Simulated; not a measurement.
# NbSN: from the listed structure to its properties, part 2 of 3

Aim: for NbSN, relax cell and atoms, see whether it has a gap, which orbitals make up the states near it and how charge is shared and compare with the cell as listed.

DFT PBE, scalar-relativistic, plane waves, PAW. Earlier steps stand in the parts before.

### 3 Full relaxation

The input, input.yaml:

```yaml
crystal:
  lattice:
    - [3.592176, 0.0, 0.0]
    - [0.0, 3.592176, 0.0]
    - [0.0, 0.0, 6.122316]
  atoms:
    - { symbol: Nb, position: [0.5, 0.0, 0.186082] }
    - { symbol: Nb, position: [0.0, 0.5, 0.813918] }
    - { symbol: S, position: [0.5, 0.0, 0.61646] }
    - { symbol: S, position: [0.0, 0.5, 0.38354] }
    - { symbol: "N", position: [0.5, 0.5, 0.0] }
    - { symbol: "N", position: [0.0, 0.0, 0.0] }
basis:
  ecutwfc: 420
kpoints:
  mp_grid: { grid: [10, 10, 6] }
hamiltonian:
  xc: pbe
scf:
  occupations: { method: gaussian, width: 0.1 }
output:
  forces: true
  stress: true
  eigenvalues: true
relax:
  adjacent_minimum: "off"
  f_tol: 0.005
  max_steps: 80
  cell: { stress_tol: 0.05 }
```

The run is started by

```sh
$ dft run input.yaml --threads 1 --pin off --max-ram 2560MiB --backend cpu --events-out ev --progress --plain --runs-dir out
```

The log of the run:

```text
Warning: RAYON_NUM_THREADS=1 ignored (pool sized by the plan → 1); use --threads N
Engine: dft, aarch64-unknown-linux-gnu
Pseudopotentials: kind: paw
Pseudopotential: Nb, paw, valence charge 13, recommended cutoff 420 eV (normal), Nb.paw
Pseudopotential: S, paw, valence charge 6, recommended cutoff 420 eV (normal), S.paw
Pseudopotential: N, paw, valence charge 5, recommended cutoff 420 eV (normal), N.paw
Functional definition: PBE
  parameter kappa = 0.804
  parameter beta = 0.06672455060314922
  exchange = pbe_x(kappa = kappa, mu = beta*pi^2/3)
  correlation = pbe_c(beta = beta)
Crystal: 6 atoms, lattice volume = 79.001 Å³
Basis set: ecut = 420 eV, 1533 PW (Γ), exchange–correlation on 50×50×90 points (8 copies of the dense FFT grid, shifted against one another)
Bands: 30, of which v1, the nominal top of the filled ones, is band 24 counted from 1 (23 counted from 0)
Symmetry: 16 space group operations
Space group: P4/nmm (ITA 129), of the structure as read, at distance tolerance 4.3e-5 Å
k-points: 84 of 600
Non-local potential: Nb, projectors of the file, l = 0: 3, l = 1: 2, l = 2: 2, l = 3: 1
Non-local potential: S, projectors of the file, l = 0: 2, l = 1: 2, l = 2: 2
Non-local potential: N, projectors of the file, l = 0: 2, l = 1: 2, l = 2: 1
PAW form: soft (Blöchl's): semilocal exchange-correlation on the pseudo side does not see the compensation charge
PAW one-centre angular grid: Nb, 590 points (default); XC on 64 Gauss nodes
PAW one-centre angular grid: S, 110 points (default); XC on 64 Gauss nodes
PAW one-centre angular grid: N, 110 points (default); XC on 64 Gauss nodes
Initial density: superposition of atomic densities (neutral atoms: chi_scale 0, normalization atom), corrected by the library's trained network
Initial wavefunctions: pseudopotential atomic-orbital guess
Functional: x = pbe(κ = 0.804, μ = 0.2195149727645171), c = pbe(β = 0.06672455060314922)
SCF iter   1: F=—  HF=-11681.261953 eV  |F-HF|=—  |Δ(HF+E_count)|=         —  Δρ=8.37e-3  dr2=4.77e-2  ethr=1.77e-3  ⟨swp⟩=5.1  Hψ=10915  notcnv=0
preconditioner: auto → Kerker (q_TF=auto, 2.511 Å⁻¹)  [metal: Δε(μ)=0.014 eV  Ē_g=8.252 eV  σ=0.100 eV  W_gap=0.08  n_scr=20 (ndim 8)  ℏωp=23.6 eV  f_vac=0.000  D(μ)=0.51/eV (n_scr^D=2)]
SCF iter   2: F=—  HF=-11681.261732 eV  |F-HF|=—  |Δ(HF+E_count)|=   2.21e-4  Δρ=4.55e-3  dr2=1.59e-2  ethr=9.94e-5  ⟨swp⟩=1.0  Hψ=3192  notcnv=0
SCF iter   3: F=—  HF=-11681.262680 eV  |F-HF|=—  |Δ(HF+E_count)|=   9.48e-4  Δρ=7.94e-4  dr2=7.51e-4  ethr=3.30e-5  ⟨swp⟩=2.4  Hψ=3227  notcnv=0
SCF iter   4: F=—  HF=-11681.262646 eV  |F-HF|=—  |Δ(HF+E_count)|=   3.46e-5  Δρ=2.55e-4  dr2=1.26e-4  ethr=1.56e-6  ⟨swp⟩=2.6  Hψ=3541  notcnv=0
SCF iter   5: F=—  HF=-11681.262639 eV  |F-HF|=—  |Δ(HF+E_count)|=   6.94e-6  Δρ=6.18e-5  dr2=4.89e-6  ethr=2.62e-7  ⟨swp⟩=2.0  Hψ=3263  notcnv=0
SCF iter   6: F=—  HF=-11681.262675 eV  |F-HF|=—  |Δ(HF+E_count)|=   3.66e-5  Δρ=1.64e-5  dr2=4.31e-7  ethr=1.02e-8  ⟨swp⟩=2.0  Hψ=3440  notcnv=0
SCF iter   7: F=-11681.262675 eV  HF=-11681.262675 eV  |F-HF|=4.69e-10  |Δ(HF+E_count)|=  3.53e-10  Δρ=4.05e-6  dr2=1.87e-8  ethr=2.08e-10  ⟨swp⟩=7.8  Hψ=10620  notcnv=0
SCF 1 converged in 7 iterations: F = -11681.262675 eV  dr2 = 1.87e-8
relax step   1: F+E_penalty+E_count = -11681.26267528 eV  Δ(F+E_penalty+E_count) = +0.000e0 eV  max|allowed force component| = 4.707e-1 eV/Å  Δτ_max = 0.0000 Å  P = -3.481 GPa  Ω = 79.001 Å³  (7 SCF iters, dr2 threshold 1.00e-7 eV, accepted)
Crystal: 6 atoms, lattice volume = 77.368 Å³
Basis set: ecut = 420 eV, 1513 PW (Γ), exchange–correlation on 50×50×90 points (8 copies of the dense FFT grid, shifted against one another)
Initial density: handed on by an earlier stage of this run
Initial wavefunctions: those handed on with the density
iter 1 solved again at ethr=7.14e-5 eV; its pass at ethr=3.10e-3 eV (dr2=3.43e-2 eV) is discarded
SCF iter   1: F=—  HF=-11681.285543 eV  |F-HF|=—  |Δ(HF+E_count)|=         —  Δρ=5.96e-3  dr2=3.54e-2  ethr=7.14e-5  ⟨swp⟩=1.0  Hψ=13339  notcnv=0
preconditioner: auto → Kerker (q_TF=auto, 2.520 Å⁻¹)  [metal: Δε(μ)=0.019 eV  Ē_g=8.393 eV  σ=0.100 eV  W_gap=0.11  n_scr=20 (ndim 8)  ℏωp=23.9 eV  f_vac=0.000  D(μ)=0.62/eV (n_scr^D=2)]
SCF iter   2: F=—  HF=-11681.279883 eV  |F-HF|=—  |Δ(HF+E_count)|=   5.66e-3  Δρ=1.66e-3  dr2=3.37e-3  ethr=7.14e-5  ⟨swp⟩=2.0  Hψ=3406  notcnv=0
SCF iter   3: F=—  HF=-11681.279413 eV  |F-HF|=—  |Δ(HF+E_count)|=   4.70e-4  Δρ=6.05e-4  dr2=4.31e-4  ethr=7.03e-6  ⟨swp⟩=2.1  Hψ=3338  notcnv=0
SCF iter   4: F=—  HF=-11681.279416 eV  |F-HF|=—  |Δ(HF+E_count)|=   3.90e-6  Δρ=1.23e-4  dr2=1.63e-5  ethr=8.99e-7  ⟨swp⟩=2.4  Hψ=3539  notcnv=0
SCF iter   5: F=—  HF=-11681.279416 eV  |F-HF|=—  |Δ(HF+E_count)|=   4.43e-7  Δρ=2.99e-5  dr2=1.41e-6  ethr=3.39e-8  ⟨swp⟩=2.4  Hψ=3791  notcnv=0
SCF iter   6: F=-11681.279416 eV  HF=-11681.279416 eV  |F-HF|=4.42e-8  |Δ(HF+E_count)|=   4.91e-8  Δρ=9.36e-6  dr2=9.30e-8  ethr=1.25e-9  ⟨swp⟩=5.2  Hψ=9995  notcnv=0
SCF 2 converged in 6 iterations: F = -11681.279416 eV  dr2 = 9.30e-8
relax step   2: F+E_penalty+E_count = -11681.27941602 eV  Δ(F+E_penalty+E_count) = -1.674e-2 eV  max|allowed force component| = 1.432e-1 eV/Å  Δτ_max = 0.0096 Å  P = +1.199 GPa  Ω = 77.368 Å³  energy of the carried Pulay correction = +2.499e-3 eV  (6 SCF iters, dr2 threshold 6.00e-7 eV, accepted)
Crystal: 6 atoms, lattice volume = 77.718 Å³
Basis set: ecut = 420 eV, 1521 PW (Γ), exchange–correlation on 50×50×90 points (8 copies of the dense FFT grid, shifted against one another)
iter 1 solved again at ethr=2.05e-6 eV; its pass at ethr=3.10e-3 eV (dr2=9.82e-4 eV) is discarded
SCF iter   1: F=—  HF=-11681.281389 eV  |F-HF|=—  |Δ(HF+E_count)|=         —  Δρ=1.25e-3  dr2=9.38e-4  ethr=2.05e-6  ⟨swp⟩=2.3  Hψ=13365  notcnv=0
preconditioner: auto → Kerker (q_TF=auto, 2.518 Å⁻¹)  [metal: Δε(μ)=0.006 eV  Ē_g=8.347 eV  σ=0.100 eV  W_gap=0.03  n_scr=20 (ndim 8)  ℏωp=23.8 eV  f_vac=0.000  D(μ)=0.65/eV (n_scr^D=2)]
SCF iter   2: F=—  HF=-11681.281274 eV  |F-HF|=—  |Δ(HF+E_count)|=   1.14e-4  Δρ=6.81e-4  dr2=2.60e-4  ethr=1.95e-6  ⟨swp⟩=1.9  Hψ=3261  notcnv=0
SCF iter   3: F=—  HF=-11681.281262 eV  |F-HF|=—  |Δ(HF+E_count)|=   1.29e-5  Δρ=1.48e-4  dr2=1.76e-5  ethr=5.42e-7  ⟨swp⟩=2.4  Hψ=3583  notcnv=0
SCF iter   4: F=—  HF=-11681.281262 eV  |F-HF|=—  |Δ(HF+E_count)|=   2.91e-7  Δρ=4.03e-5  dr2=8.82e-7  ethr=3.67e-8  ⟨swp⟩=2.1  Hψ=3469  notcnv=0
iter 5 did not close the SCF: its close was put off for the readings that it lacked (scf_convergence_deferred on its scf_iter line)
SCF iter   5: F=-11681.281262 eV  HF=-11681.281262 eV  |F-HF|=6.63e-9  |Δ(HF+E_count)|=   4.78e-7  Δρ=6.16e-6  dr2=2.16e-8  ethr=1.84e-9  ⟨swp⟩=2.5  Hψ=4035  notcnv=0
SCF iter   6: F=-11681.281262 eV  HF=-11681.281262 eV  |F-HF|=7.46e-11  |Δ(HF+E_count)|=   1.33e-8  Δρ=1.27e-6  dr2=1.51e-9  ethr=4.51e-11  ⟨swp⟩=2.0  Hψ=7587  notcnv=0
SCF 3 converged in 6 iterations: F = -11681.281262 eV  dr2 = 1.51e-9
relax step   3: F+E_penalty+E_count = -11681.28126236 eV  Δ(F+E_penalty+E_count) = -1.846e-3 eV  max|allowed force component| = 1.267e-1 eV/Å  Δτ_max = 0.0178 Å  P = +0.350 GPa  Ω = 77.718 Å³  energy of the carried Pulay correction = +1.959e-3 eV  (6 SCF iters, dr2 threshold 6.00e-7 eV, accepted)
Crystal: 6 atoms, lattice volume = 77.983 Å³
iter 1 solved again at ethr=5.75e-7 eV; its pass at ethr=3.10e-3 eV (dr2=2.76e-4 eV) is discarded
SCF iter   1: F=—  HF=-11681.282077 eV  |F-HF|=—  |Δ(HF+E_count)|=         —  Δρ=7.15e-4  dr2=2.44e-4  ethr=5.75e-7  ⟨swp⟩=2.9  Hψ=13450  notcnv=0
preconditioner: auto → Kerker (q_TF=auto, 2.516 Å⁻¹)  [metal: Δε(μ)=0.012 eV  Ē_g=8.329 eV  σ=0.100 eV  W_gap=0.07  n_scr=20 (ndim 8)  ℏωp=23.8 eV  f_vac=0.000  D(μ)=0.63/eV (n_scr^D=2)]
SCF iter   2: F=—  HF=-11681.282104 eV  |F-HF|=—  |Δ(HF+E_count)|=   2.71e-5  Δρ=4.03e-4  dr2=7.58e-5  ethr=5.09e-7  ⟨swp⟩=1.3  Hψ=2592  notcnv=0
SCF iter   3: F=—  HF=-11681.282107 eV  |F-HF|=—  |Δ(HF+E_count)|=   3.20e-6  Δρ=1.20e-4  dr2=1.91e-5  ethr=1.58e-7  ⟨swp⟩=1.7  Hψ=2843  notcnv=0
SCF iter   4: F=—  HF=-11681.282105 eV  |F-HF|=—  |Δ(HF+E_count)|=   1.82e-6  Δρ=3.10e-5  dr2=1.72e-6  ethr=3.99e-8  ⟨swp⟩=2.0  Hψ=3540  notcnv=0
iter 5 did not close the SCF: its close was put off for the readings that it lacked (scf_convergence_deferred on its scf_iter line)
SCF iter   5: F=-11681.282105 eV  HF=-11681.282105 eV  |F-HF|=4.25e-8  |Δ(HF+E_count)|=   1.49e-7  Δρ=7.87e-6  dr2=7.94e-8  ethr=3.58e-9  ⟨swp⟩=2.0  Hψ=3407  notcnv=0
SCF iter   6: F=-11681.282105 eV  HF=-11681.282105 eV  |F-HF|=3.73e-9  |Δ(HF+E_count)|=   7.83e-9  Δρ=2.12e-6  dr2=7.08e-9  ethr=1.65e-10  ⟨swp⟩=1.9  Hψ=7310  notcnv=0
SCF 4 converged in 6 iterations: F = -11681.282105 eV  dr2 = 7.08e-9
relax step   4: F+E_penalty+E_count = -11681.28210491 eV  Δ(F+E_penalty+E_count) = -8.426e-4 eV  max|allowed force component| = 8.610e-2 eV/Å  Δτ_max = 0.0084 Å  P = -0.170 GPa  Ω = 77.983 Å³  energy of the carried Pulay correction = +1.552e-3 eV  (6 SCF iters, dr2 threshold 6.00e-7 eV, accepted)
Crystal: 6 atoms, lattice volume = 77.811 Å³
iter 1 solved again at ethr=8.85e-7 eV; its pass at ethr=3.10e-3 eV (dr2=4.25e-4 eV) is discarded
SCF iter   1: F=—  HF=-11681.282615 eV  |F-HF|=—  |Δ(HF+E_count)|=         —  Δρ=8.91e-4  dr2=3.61e-4  ethr=8.85e-7  ⟨swp⟩=2.3  Hψ=12155  notcnv=0
preconditioner: auto → Kerker (q_TF=auto, 2.517 Å⁻¹)  [metal: Δε(μ)=0.004 eV  Ē_g=8.336 eV  σ=0.100 eV  W_gap=0.02  n_scr=20 (ndim 8)  ℏωp=23.8 eV  f_vac=0.000  D(μ)=0.64/eV (n_scr^D=2)]
SCF iter   2: F=—  HF=-11681.282619 eV  |F-HF|=—  |Δ(HF+E_count)|=   3.76e-6  Δρ=4.42e-4  dr2=7.30e-5  ethr=7.53e-7  ⟨swp⟩=2.2  Hψ=3275  notcnv=0
SCF iter   3: F=—  HF=-11681.282619 eV  |F-HF|=—  |Δ(HF+E_count)|=   2.34e-7  Δρ=1.06e-4  dr2=5.28e-6  ethr=1.52e-7  ⟨swp⟩=2.3  Hψ=3398  notcnv=0
iter 4 did not close the SCF: its close was put off for the readings that it lacked (scf_convergence_deferred on its scf_iter line)
SCF iter   4: F=-11681.282620 eV  HF=-11681.282620 eV  |F-HF|=1.24e-7  |Δ(HF+E_count)|=   6.07e-7  Δρ=1.88e-5  dr2=3.67e-7  ethr=1.10e-8  ⟨swp⟩=2.7  Hψ=4065  notcnv=0
iter 5 did not close the SCF: its close was put off for the readings that it lacked (scf_convergence_deferred on its scf_iter line)
SCF iter   5: F=-11681.282620 eV  HF=-11681.282620 eV  |F-HF|=1.38e-8  |Δ(HF+E_count)|=   3.87e-8  Δρ=3.26e-6  dr2=2.19e-8  ethr=7.65e-10  ⟨swp⟩=2.7  Hψ=4320  notcnv=0
SCF iter   6: F=-11681.282620 eV  HF=-11681.282620 eV  |F-HF|=1.58e-9  |Δ(HF+E_count)|=   1.19e-9  Δρ=9.27e-7  dr2=2.22e-9  ethr=4.56e-11  ⟨swp⟩=1.5  Hψ=6888  notcnv=0
SCF 5 converged in 6 iterations: F = -11681.282620 eV  dr2 = 2.22e-9
relax step   5: F+E_penalty+E_count = -11681.28262005 eV  Δ(F+E_penalty+E_count) = -5.151e-4 eV  max|allowed force component| = 6.710e-2 eV/Å  Δτ_max = 0.0065 Å  P = +0.005 GPa  Ω = 77.811 Å³  energy of the carried Pulay correction = +1.816e-3 eV  (6 SCF iters, dr2 threshold 4.63e-7 eV, accepted)
Crystal: 6 atoms, lattice volume = 77.855 Å³
iter 1 solved again at ethr=2.49e-7 eV; its pass at ethr=3.10e-3 eV (dr2=1.19e-4 eV) is discarded
SCF iter   1: F=—  HF=-11681.282716 eV  |F-HF|=—  |Δ(HF+E_count)|=         —  Δρ=4.12e-4  dr2=1.03e-4  ethr=2.49e-7  ⟨swp⟩=2.3  Hψ=11670  notcnv=0
preconditioner: auto → Kerker (q_TF=auto, 2.517 Å⁻¹)  [metal: Δε(μ)=0.016 eV  Ē_g=8.337 eV  σ=0.100 eV  W_gap=0.09  n_scr=20 (ndim 8)  ℏωp=23.8 eV  f_vac=0.000  D(μ)=0.64/eV (n_scr^D=2)]
SCF iter   2: F=—  HF=-11681.282738 eV  |F-HF|=—  |Δ(HF+E_count)|=   2.14e-5  Δρ=1.87e-4  dr2=1.71e-5  ethr=2.15e-7  ⟨swp⟩=2.1  Hψ=3321  notcnv=0
SCF iter   3: F=—  HF=-11681.282736 eV  |F-HF|=—  |Δ(HF+E_count)|=   1.18e-6  Δρ=5.12e-5  dr2=1.37e-6  ethr=3.56e-8  ⟨swp⟩=2.2  Hψ=3177  notcnv=0
iter 4 did not close the SCF: its close was put off for the readings that it lacked (scf_convergence_deferred on its scf_iter line)
SCF iter   4: F=-11681.282736 eV  HF=-11681.282736 eV  |F-HF|=4.21e-9  |Δ(HF+E_count)|=   7.04e-8  Δρ=8.54e-6  dr2=4.93e-8  ethr=2.86e-9  ⟨swp⟩=2.4  Hψ=3809  notcnv=0
iter 5 did not close the SCF: its close was put off for the readings that it lacked (scf_convergence_deferred on its scf_iter line)
SCF iter   5: F=-11681.282736 eV  HF=-11681.282736 eV  |F-HF|=2.55e-11  |Δ(HF+E_count)|=   9.54e-9  Δρ=1.33e-6  dr2=1.32e-9  ethr=1.03e-10  ⟨swp⟩=2.7  Hψ=4518  notcnv=0
SCF iter   6: F=-11681.282736 eV  HF=-11681.282736 eV  |F-HF|=6.37e-11  |Δ(HF+E_count)|=  2.62e-10  Δρ=2.90e-7  dr2=1.24e-10  ethr=2.75e-12  ⟨swp⟩=1.1  Hψ=6907  notcnv=0
SCF 6 converged in 6 iterations: F = -11681.282736 eV  dr2 = 1.24e-10
relax step   6: F+E_penalty+E_count = -11681.28273647 eV  Δ(F+E_penalty+E_count) = -1.164e-4 eV  max|allowed force component| = 1.237e-3 eV/Å  Δτ_max = 0.0027 Å  P = +0.002 GPa  Ω = 77.855 Å³  energy of the carried Pulay correction = +1.748e-3 eV  (6 SCF iters, dr2 threshold 2.81e-7 eV, accepted)
Basis set: ecut = 420 eV, 1521 PW (Γ), exchange–correlation on 48×48×90 points (8 copies of the dense FFT grid, shifted against one another)
Initial wavefunctions: pseudopotential atomic-orbital guess (no wavefunctions were taken with the density)
iter 1 solved again at ethr=5.83e-8 eV; its pass at ethr=3.10e-3 eV (dr2=2.80e-5 eV) is discarded
SCF iter   1: F=—  HF=-11681.281005 eV  |F-HF|=—  |Δ(HF+E_count)|=         —  Δρ=5.85e-5  dr2=4.63e-7  ethr=5.83e-8  ⟨swp⟩=3.1  Hψ=17196  notcnv=0
preconditioner: auto → Kerker (q_TF=auto, 2.517 Å⁻¹)  [metal: Δε(μ)=0.016 eV  Ē_g=8.336 eV  σ=0.100 eV  W_gap=0.09  n_scr=20 (ndim 8)  ℏωp=23.8 eV  f_vac=0.000  D(μ)=0.64/eV (n_scr^D=2)]
SCF iter   2: F=—  HF=-11681.281090 eV  |F-HF|=—  |Δ(HF+E_count)|=   8.47e-5  Δρ=2.96e-5  dr2=8.32e-8  ethr=9.65e-10  ⟨swp⟩=2.0  Hψ=3855  notcnv=0
SCF iter   3: F=—  HF=-11681.281090 eV  |F-HF|=—  |Δ(HF+E_count)|=   2.19e-7  Δρ=6.33e-6  dr2=4.55e-9  ethr=1.73e-10  ⟨swp⟩=2.0  Hψ=3766  notcnv=0
SCF iter   4: F=—  HF=-11681.281090 eV  |F-HF|=—  |Δ(HF+E_count)|=   1.09e-8  Δρ=3.47e-7  dr2=7.97e-11  ethr=9.48e-12  ⟨swp⟩=2.0  Hψ=3863  notcnv=0
iter 5 did not close the SCF: its close was put off for the readings that it lacked (scf_convergence_deferred on its scf_iter line)
SCF iter   5: F=-11681.281090 eV  HF=-11681.281090 eV  |F-HF|=1.82e-12  |Δ(HF+E_count)|=  1.27e-11  Δρ=4.81e-8  dr2=1.96e-12  ethr=1.00e-12  ⟨swp⟩=1.0  Hψ=2520  notcnv=0
iter 6 did not close the SCF: its close was put off for the readings that it lacked (scf_convergence_deferred on its scf_iter line)
SCF iter   6: F=-11681.281090 eV  HF=-11681.281090 eV  |F-HF|=3.64e-12  |Δ(HF+E_count)|=    0.00e0  Δρ=1.33e-8  dr2=2.99e-13  ethr=1.00e-12  ⟨swp⟩=1.0  Hψ=2520  notcnv=0
iter 7 did not close the SCF: its close was put off for the readings that it lacked (scf_convergence_deferred on its scf_iter line)
SCF iter   7: F=-11681.281090 eV  HF=-11681.281090 eV  |F-HF|=1.82e-12  |Δ(HF+E_count)|=    0.00e0  Δρ=4.61e-9  dr2=2.69e-14  ethr=1.00e-12  ⟨swp⟩=1.0  Hψ=2520  notcnv=0
iter 8 did not close the SCF: its close was put off for the readings that it lacked (scf_convergence_deferred on its scf_iter line)
SCF iter   8: F=-11681.281090 eV  HF=-11681.281090 eV  |F-HF|=5.46e-12  |Δ(HF+E_count)|=  3.64e-12  Δρ=1.93e-9  dr2=3.82e-15  ethr=1.00e-12  ⟨swp⟩=1.0  Hψ=2520  notcnv=0
SCF iter   9: F=-11681.281090 eV  HF=-11681.281090 eV  |F-HF|=0.00e0  |Δ(HF+E_count)|=  3.64e-12  Δρ=8.97e-10  dr2=9.65e-16  ethr=1.00e-12  ⟨swp⟩=1.0  Hψ=5376  notcnv=0
SCF 7 converged in 9 iterations: F = -11681.281090 eV  dr2 = 9.65e-16
relax step   7: F+E_penalty+E_count = -11681.28108993 eV  Δ(F+E_penalty+E_count) = +1.647e-3 eV  max|allowed force component| = 1.250e-3 eV/Å  Δτ_max = 0.0000 Å  P = -0.028 GPa  Ω = 77.855 Å³  stress off target by 3.26e-2 GPa  SCF on the basis re-selected at this cell (its energy is not comparable with the rows above)  (9 SCF iters)
basis re-selected at this cell: Δ(F+E_penalty+E_count) = +1.647e-3 eV, ΔP = -0.030 GPa vs the last step (what re-selecting the basis moved, of the pressure what is left beyond the Pulay correction that the steps carried, after the strain that the cell walked since its last selection, with what the two solves' SCF thresholds leave and, on support functions, any second-order correction that the steps lacked; it is no measure of the basis error at this ecutwfc). The dense FFT grid was sized anew with the basis: this SCF ran on 24×24×45 points, the steps before it on 25×25×45, so part of this shift can come from that change (see relax.cell in the input reference). This SCF's stress stands 3.26e-2 GPa from its target on what of the cell is left free (relax.cell.stress_tol is 5.00e-2 GPa) and its largest allowed force component is 1.25e-3 eV/Å (relax.f_tol is 5.00e-3 eV/Å): within both
SCF converged after 9 iterations
Free energy (F): -11681.281090 eV
Harris-Foulkes:  -11681.281090 eV  (|F-HF|=0.00e0)
Internal energy: -11681.277911 eV  (E = F + TS)
E sigma→0 (E₀):  -11681.279500 eV
Entropy (-TS):   -0.003179 eV (-0.530 meV/atom)
Fermi energy:    14.347233 eV
--- Per-component energies (eV) ---
  E_band       = -124.412685
  E_kinetic    = 1263.812414
  E_local      = -2351.568228  (includes V_loc(G=0)·N_el)
  E_nonlocal   = 382.307388
  E_hartree    = 798.437253
  E_xc         = -667.395137
  E_vxc        = -756.259921  (∫ρ·V_xc dr)
  E_paw        = -7599.179706  (= ΣΔE_a)
  E_vpaw       = -259.579062  (= ΣTr[D̂ρ^β])
  E_aug_tail   = 0.000217  (compensation charges beyond the density's cutoff)
  E_ewald      = -3507.692113
  E_smearing   = -0.003179  (= −TS)
  E_closure    = 0.000000  (closes the sum)
  Σ components = -11681.281090   (vs F -11681.281090, Δ=0.00e0)
--- Forces (eV/Å), atoms counted from 1 ---
  atom   1  Nb     0.00000000     0.00000000    -0.00027036
  atom   2  Nb     0.00000000     0.00000000     0.00027036
  atom   3  S      0.00000000     0.00000000     0.00124998
  atom   4  S      0.00000000     0.00000000    -0.00124998
  atom   5  N      0.00000000     0.00000000     0.00000000
  atom   6  N      0.00000000     0.00000000    -0.00000000
  max |Σ_I F_I| component: 0.00e0 eV/Å
--- Stress (GPa, compression-positive) ---
       -0.032629       0.000000       0.000000
        0.000000      -0.032629       0.000000
        0.000000       0.000000      -0.018206
  P = ⅓ Tr σ = -0.0278 GPa (-0.278 kbar)
--- Band table (eV; the first three rows and the last of 84) ---
  k-point 0: bands = ["-41.8268", "-41.7911", "-18.0294", "-17.8731", "-17.8731", "-17.7604", "-17.7596", "-17.7596", "-1.8451", "0.4594", "0.6870", "2.0627", "8.2456", "8.2456", "8.7980", "8.9008", "10.2141", "10.5036", "10.5036", "11.6543", "11.6543", "11.8638", "14.1448", "14.4679", "14.4679", "15.2250", "15.2996", "16.0420", "17.0781", "18.0224"]
  k-point 1: bands = ["-41.8267", "-41.7912", "-18.0261", "-17.8727", "-17.8727", "-17.7642", "-17.7600", "-17.7600", "-1.7625", "0.2166", "0.6876", "2.2945", "8.1962", "8.2622", "8.2622", "8.8840", "10.3095", "10.3095", "10.7567", "11.9659", "11.9659", "12.0314", "14.1642", "14.3368", "14.3368", "15.1958", "15.4584", "15.9741", "17.1159", "18.0666"]
  k-point 2: bands = ["-41.8266", "-41.7914", "-18.0191", "-17.8719", "-17.8719", "-17.7721", "-17.7607", "-17.7607", "-1.5480", "-0.2315", "0.6889", "2.6926", "7.4257", "8.2983", "8.2983", "8.8506", "10.0369", "10.0369", "11.2228", "12.5823", "12.5823", "12.6257", "13.9519", "13.9519", "14.2063", "15.1343", "15.5469", "15.8509", "17.5501", "18.2632"]
  k-point 83: bands = ["-41.7930", "-41.7930", "-18.0771", "-18.0771", "-17.8598", "-17.8598", "-17.8505", "-17.8505", "0.2921", "0.2921", "1.5763", "1.5763", "7.2369", "7.2369", "7.7770", "7.7770", "11.4367", "11.4367", "11.5416", "11.5416", "11.9016", "11.9016", "12.1211", "12.1211", "16.0566", "16.0566", "16.8314", "16.8314", "17.3342", "17.3342"]
--- Relaxed structure (6 steps of the walk, 6 accepted, 1 SCFs on fresh bases) ---
  F+E_penalty+E_count = -11681.28108993 eV   max|allowed force component| = 1.250e-3 eV/Å   (the final SCF, on the basis selected at the relaxed cell)
  cell:  # Å, volume = 77.8552 Å³
    - [3.5748937925332314, -4.030829695421316e-34, 0.0]
    - [-4.030829695421316e-34, 3.5748937925332314, 0.0]
    - [0.0, 0.0, 6.092022162109837]
  atoms:
    - { symbol: Nb, position: [0.5, -2.2339406815293808e-35, 0.1841252354985356] }
    - { symbol: Nb, position: [1.5860978838858604e-34, 0.5, 0.8158747645014643] }
    - { symbol: S, position: [0.5, -2.2339406815293808e-35, 0.6164385781830098] }
    - { symbol: S, position: [5.808245771976388e-35, 0.5, 0.38356142181699016] }
    - { symbol: N, position: [0.5, 0.5, 0.0] }
    - { symbol: N, position: [-3.515664147556863e-34, 8.405201814254294e-35, 0.0] }
```

It took 79 s on 1 thread of Arm Neoverse V2, shared host; peak memory 0.45 GiB.

Relaxation path:

| step | E - E(step 1) (eV/cell) | largest force component (eV/Å) | pressure (GPa) | volume (Å³) |
| --- | --- | --- | --- | --- |
| 1 | 0.0000 | 0.4707 | -3.48 | 79.00 |
| 2 | -0.0167 | 0.1432 | 1.20 | 77.37 |
| 3 | -0.0186 | 0.1267 | 0.35 | 77.72 |
| 4 | -0.0194 | 0.0861 | -0.17 | 77.98 |
| 5 | -0.0199 | 0.0671 | 0.01 | 77.81 |
| 6 | -0.0201 | 0.0012 | 0.00 | 77.86 |
| 7 | -0.0184 | 0.0013 | -0.03 | 77.86 |

Step 1 is the start. Step 7 repeats the geometry before it on a plane-wave basis chosen anew for that cell, so its energy need not be comparable with the rows above.

|  | before | after | change |
| --- | --- | --- | --- |
| a (Å) | 3.592 | 3.575 | -0.5 % |
| b (Å) | 3.592 | 3.575 | -0.5 % |
| c (Å) | 6.122 | 6.092 | -0.5 % |
| volume (Å³/atom) | 13.17 | 12.98 | -1.4 % |
| shortest distance (Å) | 2.127 | 2.110 | -0.8 % |
| space group (0.01 Å) | P4/nmm | P4/nmm | same |

The run keeps the 16 symmetry operations of the start, so it could not have lowered the symmetry.

(Continued in part 3 of 3.)
